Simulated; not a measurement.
# Ta2Si: element swaps in one structure

The structure type of Ta2Si is kept and its elements are changed: Si → C, Ta → Nb. Wanted are volume, gap and formation energy of each.

Program: an electronic-structure code. Level of theory: DFT r2SCAN, scalar-relativistic, plane waves, PAW. These are calculated values, not measurements.

1 further run of the same task is left out (set aside as unsound or not needed).

### Step 1. Starting point

Symmetry: I4/mcm, No. 140, tetragonal system. The conventional cell has a = 6.168 Å, b = 6.168 Å, c = 5.049 Å, α = 90.00°, β = 90.00°, γ = 90.00°. Ta (site symmetry m2m) has 4 Si at 2.63 Å and 3 Ta at 2.85 to 2.94 Å as nearest neighbours. Around Si (site symmetry 422) lie 2 Si at 2.52 Å and 8 Ta at 2.63 Å.

As a file:

```
Ta Si
1.0
    -3.08411    3.08411    2.52470
     3.08411   -3.08411    2.52470
     3.08411    3.08411   -2.52470
Ta Si
4 2
Direct
  0.66358 0.83642 0.50000
  0.83642 0.33642 0.17283
  0.33642 0.16358 0.50000
  0.16358 0.66358 0.82717
  0.25000 0.25000 0.00000
  0.75000 0.75000 0.00000
```

It goes back to an entry of the Materials Project, which need not be the stable form.

This cell was relaxed beforehand with the same method: volume 16.01 Å³/atom, gap on the mesh none (metal).

### Step 2. Swap Si → C, Ta → Nb

Nb2C starts from the relaxed positions of Ta2Si, with all lengths scaled by 0.928, a guess from tabulated radii.

### Step 3. A first look at the start (Nb2C)

Contents of input.yaml:

```yaml
crystal:
  lattice:
    - [-2.8616083095, 2.8616083095, 2.3425559666]
    - [2.8616083095, -2.8616083095, 2.3425559666]
    - [2.8616083095, 2.8616083095, -2.3425559666]
  atoms:
    - { symbol: Nb, position: [0.6635845216, 0.8364154784, 0.5] }
    - { symbol: Nb, position: [0.8364154784, 0.3364154784, 0.1728309568] }
    - { symbol: Nb, position: [0.3364154784, 0.1635845216, 0.5] }
    - { symbol: Nb, position: [0.1635845216, 0.6635845216, 0.8271690432] }
    - { symbol: C, position: [0.25, 0.25, 0.0] }
    - { symbol: C, position: [0.75, 0.75, 0.0] }
basis:
  ecutwfc: 500
kpoints:
  mp_grid: { grid: [6, 6, 6] }
hamiltonian:
  xc: r2scan
scf:
  occupations: { method: gaussian, width: 0.1 }
output:
  forces: true
  stress: true
  eigenvalues: true
```

Run with:

```sh
$ dft run input.yaml --threads 1 --pin off --max-ram 2560MiB --backend cpu --events-out ev --progress --plain --runs-dir out
```

The program printed, shortened:

```text
[...]
SCF converged after 7 iterations
Free energy (F): -18758.239614 eV
[...]
E sigma→0 (E₀):  -18758.234151 eV
Entropy (-TS):   -0.010927 eV (-1.821 meV/atom)
Fermi energy:    19.733854 eV
[...]
--- Forces (eV/Å), atoms counted from 1 ---
  atom   1  Nb    -1.35278045     1.35278045     0.00000000
  atom   2  Nb    -1.35278045    -1.35278045    -0.00000000
  atom   3  Nb     1.35278045    -1.35278045    -0.00000000
  atom   4  Nb     1.35278045     1.35278045     0.00000000
  atom   5  C     -0.00000000     0.00000000     0.00000000
  atom   6  C     -0.00000000    -0.00000000    -0.00000000
[...]
--- Stress (GPa, compression-positive) ---
       -4.169815      -0.000000      -0.000000
       -0.000000      -4.169815       0.000000
       -0.000000       0.000000      19.626605
  P = ⅓ Tr σ = 3.7623 GPa (37.623 kbar)
--- Band table (eV; the first three rows and the last of 30) ---
[...]
```

Wall time 23 s (1 thread of Intel Xeon at 2.50GHz (Skylake/Cascade Lake), shared host); peak memory 0.61 GiB.

The probe gives pressure 3.8 GPa, largest force 1.91 eV/Å, gap on this mesh none (metal). With stress or forces this large, a rough relaxation on a coarse mesh goes ahead of the careful one.

(Part 1 of 3 ends here.)
